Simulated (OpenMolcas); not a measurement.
# A workflow on C2H5BN (SMILES B[N]C=C), part 3 of 3

OpenMolcas 26.06.

**6. An energy scan at MC-PDFT[tPBE](3,3)/ANO-R1 (sfX2C, RICD fitting) (run 5)**

step5.input

```
* C2H5BN MC-PDFT
>>> COPY $CurrDir/step2.RasOrb $Project.RasOrb
>>> ForEach K in (1, 2, 3, 4, 5, 6, 7, 8, 9)

&gateway
 coord=$CurrDir/point$K.xyz
 basis=ANO-R1
 group=NoSym
 ricd

&seward

&rasscf
 fileorb=$Project.RasOrb
 spin=2
 nactel=3 0 0
 inactive=13
 ras2=3
 orblisting=Nothing
 orbappear=Compact

&mcpdft
 ksdft=T:PBE
>>> EndDo
```

Command:

```sh
$ export MOLCAS_MEM=1860
$ pymolcas step5.input > step5.log
```

The log of the run:

```text
--- Start Module: gateway ---

                                              &GATEWAY

                       available to each process: 1.9 GB of memory, 1 thread

++    Symmetry information:
      ---------------------

                    Character Table for C1

                             E
                    a        1  x, y, xy, Rz, z, xz, Ry, yz, Rx, I
--

++    Basis set information:
      ----------------------

      Basis set label: B.ANO-R...3S2P1D.

      Electronic valence basis set:
      ------------------
      Associated Effective Charge   5.000000 au
      Associated Actual Charge      5.000000 au
      Nuclear Model: Finite nucleus - Gaussian distribution
        Gaussian exponent, Xi/bohr**(-2):  7.11787E+08

      Shell  nPrim  nBasis  Cartesian Spherical Contaminant
         s      12       3        X
         p       7       2        X
         d       3       1                 X

      Basis set label: N.ANO-R...3S2P1D.

      Electronic valence basis set:
      ------------------
      Associated Effective Charge   7.000000 au
      Associated Actual Charge      7.000000 au
      Nuclear Model: Finite nucleus - Gaussian distribution
        Gaussian exponent, Xi/bohr**(-2):  6.28656E+08

      Shell  nPrim  nBasis  Cartesian Spherical Contaminant
         s      13       3        X
         p       8       2        X
         d       4       1                 X

      Basis set label: C.ANO-R...3S2P1D.

      Electronic valence basis set:
      ------------------
      Associated Effective Charge   6.000000 au
      Associated Actual Charge      6.000000 au
      Nuclear Model: Finite nucleus - Gaussian distribution
        Gaussian exponent, Xi/bohr**(-2):  6.80775E+08

      Shell  nPrim  nBasis  Cartesian Spherical Contaminant
         s      12       3        X
         p       7       2        X
         d       3       1                 X

      Basis set label: H.ANO-R...2S1P.

      Electronic valence basis set:
      ------------------
      Associated Effective Charge   1.000000 au
      Associated Actual Charge      1.000000 au
      Nuclear Model: Finite nucleus - Gaussian distribution
        Gaussian exponent, Xi/bohr**(-2):  2.12482E+09

      Shell  nPrim  nBasis  Cartesian Spherical Contaminant
         s       7       2        X
         p       4       1        X
--

++    Molecular structure info:
      -------------------------

                    ************************************************
                    **** Cartesian Coordinates / bohr, angstrom ****
                    ************************************************

     Center  Label                x              y              z                     x              y              z
        1      B1              -1.774630       3.021836      -0.257269             -0.939094       1.599087      -0.136141
        2      N2              -1.059936       0.589570      -0.249332             -0.560894       0.311987      -0.131941
        3      C3              -0.379257      -1.738762      -0.241584             -0.200694      -0.920113      -0.127841
[... 5 lines of this table left out ...]
        9      H9               3.497705      -1.181481       0.843874              1.850906      -0.625213       0.446559

                    ***************************************
                    *    InterNuclear Distances / bohr    *
                    ***************************************

               1 B1            2 N2            3 C3            4 C4            5 H5            6 H6
    1 B1       0.000000
    2 N2       2.535108        0.000000
    3 C3       4.960908        2.425801        0.000000
    4 C4       6.782662        4.458043        2.630304        0.000000
[... 4 lines of this table left out ...]
    9 H9       6.832124        5.010371        4.064433        2.045704        8.006798        8.008374

               7 H7            8 H8            9 H9
    7 H7       0.000000
    8 H8       4.548734        0.000000
    9 H9       5.673764        3.527929        0.000000

                    *******************************************
                    *    InterNuclear Distances / angstrom    *
                    *******************************************

               1 B1            2 N2            3 C3            4 C4            5 H5            6 H6
    1 B1       0.000000
    2 N2       1.341521        0.000000
    3 C3       2.625199        1.283679        0.000000
    4 C4       3.589230        2.359095        1.391897        0.000000
[... 4 lines of this table left out ...]
    9 H9       3.615405        2.651374        2.150805        1.082540        4.237015        4.237849

               7 H7            8 H8            9 H9
    7 H7       0.000000
    8 H8       2.407086        0.000000
    9 H9       3.002426        1.866900        0.000000

[... 161 lines left out ...]
      Convergence after 10 iterations
[... 12 lines left out ...]
      conf/sym  111     Coeff  Weight
[... 14 lines left out ...]
      RASSCF energy for state  1                   -157.84671388
[... 42 lines left out ...]
      Dipole Moment (debye):
[... 123 lines left out ...]
      Wave function energy weight                0.00
[... 278 lines left out ...]
      Nuclear repulsion energy =   97.11798175
[... 88 lines left out ...]
      printout of CI-coefficients larger than  0.05 for root  1
[... 9 lines left out ...]
      *                                                    Final results                                                     *
[... 19 lines left out ...]
::    RASSCF root number  1 Total energy:   -157.85735416
[... 97 lines left out ...]
      Spin density orbitals for root   1 are written to the SPDORB.1 file
[... 117 lines left out ...]
      Total MCPDFT energy for state   1                                  -158.62418722
[... 294 lines left out ...]
      Convergence after 10 iterations
[... 12 lines left out ...]
      conf/sym  111     Coeff  Weight
[... 14 lines left out ...]
      RASSCF energy for state  1                   -157.85252747
[... 42 lines left out ...]
      Dipole Moment (debye):
[... 123 lines left out ...]
      Wave function energy weight                0.00
[... 278 lines left out ...]
      Nuclear repulsion energy =   96.12311710
[... 88 lines left out ...]
      printout of CI-coefficients larger than  0.05 for root  1
[... 9 lines left out ...]
      *                                                    Final results                                                     *
[... 19 lines left out ...]
::    RASSCF root number  1 Total energy:   -157.83190612
[... 97 lines left out ...]
      Spin density orbitals for root   1 are written to the SPDORB.1 file
[... 117 lines left out ...]
      Total MCPDFT energy for state   1                                  -158.59878621
[... 294 lines left out ...]
      Convergence after 11 iterations
[... 12 lines left out ...]
      conf/sym  111     Coeff  Weight
[... 14 lines left out ...]
      RASSCF energy for state  1                   -157.79767414
[... 42 lines left out ...]
      Dipole Moment (debye):
[... 123 lines left out ...]
      Wave function energy weight                0.00
[... 276 lines left out ...]
      Nuclear repulsion energy =   94.90325675
[... 88 lines left out ...]
      printout of CI-coefficients larger than  0.05 for root  1
[... 9 lines left out ...]
      *                                                    Final results                                                     *
[... 19 lines left out ...]
::    RASSCF root number  1 Total energy:   -157.75937716
[... 97 lines left out ...]
      Spin density orbitals for root   1 are written to the SPDORB.1 file
[... 117 lines left out ...]
      Total MCPDFT energy for state   1                                  -158.52413417
[... 292 lines left out ...]
      Convergence after 12 iterations
[... 12 lines left out ...]
      conf/sym  111     Coeff  Weight
[... 14 lines left out ...]
      RASSCF energy for state  1                   -157.72786589
[... 42 lines left out ...]
      Dipole Moment (debye):
[... 123 lines left out ...]
      Wave function energy weight                0.00
[... 276 lines left out ...]
      Nuclear repulsion energy =   93.71865354
[... 88 lines left out ...]
      printout of CI-coefficients larger than  0.05 for root  1
[... 11 lines left out ...]
      *                                                    Final results                                                     *
[... 19 lines left out ...]
::    RASSCF root number  1 Total energy:   -157.70718046
[... 97 lines left out ...]
      Spin density orbitals for root   1 are written to the SPDORB.1 file
[... 117 lines left out ...]
      Total MCPDFT energy for state   1                                  -158.46327870
[... 292 lines left out ...]
      Convergence after 12 iterations
[... 12 lines left out ...]
      conf/sym  111     Coeff  Weight
[... 16 lines left out ...]
      RASSCF energy for state  1                   -157.69923256
[... 42 lines left out ...]
      Dipole Moment (debye):
[... 35 lines left out ...]
      LoProp Charges per center

                   B1       N2       C3       C4       H5       H6       H7       H8       H9
      Nuclear      5.0000   7.0000   6.0000   6.0000   1.0000   1.0000   1.0000   1.0000   1.0000
      Electronic  -5.2601  -7.1420  -5.8878  -6.4652  -0.8930  -0.8930  -1.0102  -0.7238  -0.7249

      Total       -0.2601  -0.1420   0.1122  -0.4652   0.1070   0.1070  -0.0102   0.2762   0.2751
--

      Natural Bond Order analysis for root number:  1

++    Natural Bond Order analysis
      ---------------------------
      Based on LoProp computed density
      -------------------------------------------------------------------------------------
      Atom A       Atom B       Bond Order | Atom A       Atom B       Bond Order
        B1           H5             0.790  |   C4           H8             0.779
        B1           H6             0.784  |   C4           H9             0.776
      -------------------------------------------------------------------------------------
      NBO located      6.257 electrons involved in    4 bonds.
      NBO located      0.981 non-bonded electrons on atom B1
      NBO located      0.997 non-bonded electrons on atom N2
      NBO located      0.955 non-bonded electrons on atom N2
      NBO located      0.997 non-bonded electrons on atom C3
      NBO located      0.985 non-bonded electrons on atom C4
      The remaining    6.207 electrons are to be considered as diffuse
--

--

      Average orbitals are written to the RASORB file
      Natural orbitals for root   1 are written to the RASORB.1 file
      Spin density orbitals for root   1 are written to the SPDORB.1 file

--- Stop Module: rasscf /rc=_RC_ALL_IS_WELL_ ---
--- Module rasscf spent 3 seconds ---

--- Start Module: mcpdft ---

                                              &MCPDFT

                       available to each process: 1.9 GB of memory, 1 thread

 ###############################################################################
 ###    WARNING: Deprecation warning: KSDF should be replaced                ###
 ###    with FUNC keyword                                                    ###
 ###############################################################################

++    Wave function specifications:
      -----------------------------

      Number of closed shell electrons          26
      Number of electrons in active shells       3
      Max number of holes in RAS1 space          0
      Max nr of electrons in RAS3 space          0
      Number of inactive orbitals               13
      Number of active orbitals                  3
      Number of secondary orbitals              65
      Spin quantum number                      0.5
      State symmetry                             1
      Number of CSFs                             8
      Number of RASSCF root(s) available         1
--

++    Orbital specifications:
      -----------------------

      Symmetry species                           1
                                                 a
      Frozen orbitals                            0
      Inactive orbitals                         13
      Active orbitals                            3
      RAS1 orbitals                              0
      RAS2 orbitals                              3
      RAS3 orbitals                              0
      Secondary orbitals                        65
      Deleted orbitals                           0
      Number of basis functions                 81
--

++    MCPDFT specifications:
      ----------------------

      Cholesky decomposition                     On
      Type of calculation                        MC-PDFT
      On-Top Functional                          T:PBE
      Exchange scaling factor                    1.00
      Correlation scaling factor                 1.00
      Wave function energy weight                0.00
--

      Numerical integration parameters
      --------------------------------
      Radial quadrature type:                         MHL
      Size of radial grid:                            75
      Lebedev angular grid:                           29
      Angular grid pruned with the crowding factor:  3.00E+00
                                 and fading factor:  6.00E+00
      Screening threshold for integral computation:   1.00E-11
      Radial quadrature accuracy:                     1.00E-25
      Maximum batch size:                             128
      AO values are stored on disk

++    DFT functional specifications:
      ------------------------------
      Using Libxc version: 6.2.2
      Please cite the following reference:
      S. Lehtola, C. Steigemann, M. J.T. Oliveira, and M. A.L. Marques.,  SoftwareX 7, 1–5 (2018) doi:10.1016/j.softx.2017.11.002

      * Perdew, Burke & Ernzerhof
        - J. P. Perdew, K. Burke, and M. Ernzerhof.,  Phys. Rev. Lett. 77, 3865 (1996) doi:10.1103/PhysRevLett.77.3865
        - J. P. Perdew, K. Burke, and M. Ernzerhof.,  Phys. Rev. Lett. 78, 1396 (1997) doi:10.1103/PhysRevLett.78.1396
      * Perdew, Burke & Ernzerhof
        - J. P. Perdew, K. Burke, and M. Ernzerhof.,  Phys. Rev. Lett. 77, 3865 (1996) doi:10.1103/PhysRevLett.77.3865
        - J. P. Perdew, K. Burke, and M. Ernzerhof.,  Phys. Rev. Lett. 78, 1396 (1997) doi:10.1103/PhysRevLett.78.1396
--
   File JOBOLD not found -- use JOBIPH.
      The MO-coefficients are taken from the file:
      JOBIPH
 Reference MC-SCF energies taken from JOBIPH

++    MC-PDFT RESULTS, STATE 0001
      ---------------------------

      MCSCF reference energy                                             -157.69923256

      Integrated total density:                                                 29.000
      Integrated alpha density before functional transformation:                15.000
      Integrated  beta density before functional transformation:                14.000
      Integrated alpha density  after functional transformation:                15.963
      Integrated  beta density  after functional transformation:                13.037
      Integrated alpha tau     before functional transformation:                 0.000
      Integrated  beta tau     before functional transformation:                 0.000
      Integrated alpha tau      after functional transformation:                 0.000
      Integrated  beta tau      after functional transformation:                 0.000
      NOTE:
      Densities after transformation are intermediate quantities
      and should not be interpreted as real spin densities

      Exchange energy scaling factor                                          1.000000
      Correlation energy scaling factor                                       1.000000

      Integrated alpha exchange energy                                      -11.857309
      Integrated beta  exchange energy                                      -10.599116
      Integrated  correlation   energy                                       -0.876246

      Nuclear Repulsion energy                                             93.05226187
      CASSCF contribution energy                                         -135.12012113
      On-top energy                                                       -23.33267070

      Total MCPDFT energy for state   1                                  -158.45279183
--

::    MCPDFT root number  1 Total energy:   -158.45279183

--- Stop Module: mcpdft /rc=_RC_ALL_IS_WELL_ ---
--- Module mcpdft spent 1 second ---

>>> END FOREACH

.##################.
.# Happy landing! #.
.##################.

    Timing: Wall=74.63 User=67.62 System=6.11
```

It took 75 s on 1 thread of Intel Xeon Platinum 8259CL at 2.50GHz (Skylake/Cascade Lake), shared host; peak memory 0.085 GiB.

The scan, from its lowest point:

| H7–C3 (Å) | energy (kJ/mol) |
| --- | --- |
| 0.984 | 27.3 |
| 1.093 | 0.0 |
| 1.203 | 12.7 |
| 1.367 | 66.7 |
| 1.585 | 157.5 |
| 1.859 | 262.7 |
| 2.187 | 355.3 |
| 2.624 | 422.5 |
| 3.280 | 450.0 |

**7. Results**

What follows sums up all 3 parts.

| quantity | value |
| --- | --- |
| run 1, ROHF/ANO-R0: total energy | -157.18740 Eh |
| run 1, ROHF/ANO-R0: dipole moment | 3.50 D |
| run 2, CASSCF(3,3)/ANO-R1: total energy | -157.85736 Eh |
| run 2, CASSCF(3,3)/ANO-R1: dipole moment (CASSCF density) | 2.92 D |
| run 3, CASPT2(3,3)/ANO-R1: lowest energy of the scan | -158.36218 Eh |
| run 4, SC-NEVPT2(3,3)/ANO-R1: lowest energy of the scan | -158.35604 Eh |
| run 5, MC-PDFT[tPBE](3,3)/ANO-R1: lowest energy of the scan | -158.62419 Eh |

What this shows: Mulliken charges (run 1, ROHF/ANO-R0) run from -0.55 on C4 to +0.33 on H7; they depend strongly on the basis. Mulliken charges (run 2, CASSCF(3,3)/ANO-R1) run from -0.27 on B1 to +0.17 on C3; they depend strongly on the basis. The run (run 3, CASPT2(3,3)/ANO-R1) may have ended on a state above the lowest. The run (run 4, SC-NEVPT2(3,3)/ANO-R1) may have ended on a state above the lowest. The run (run 5, MC-PDFT[tPBE](3,3)/ANO-R1) may have ended on a state above the lowest.
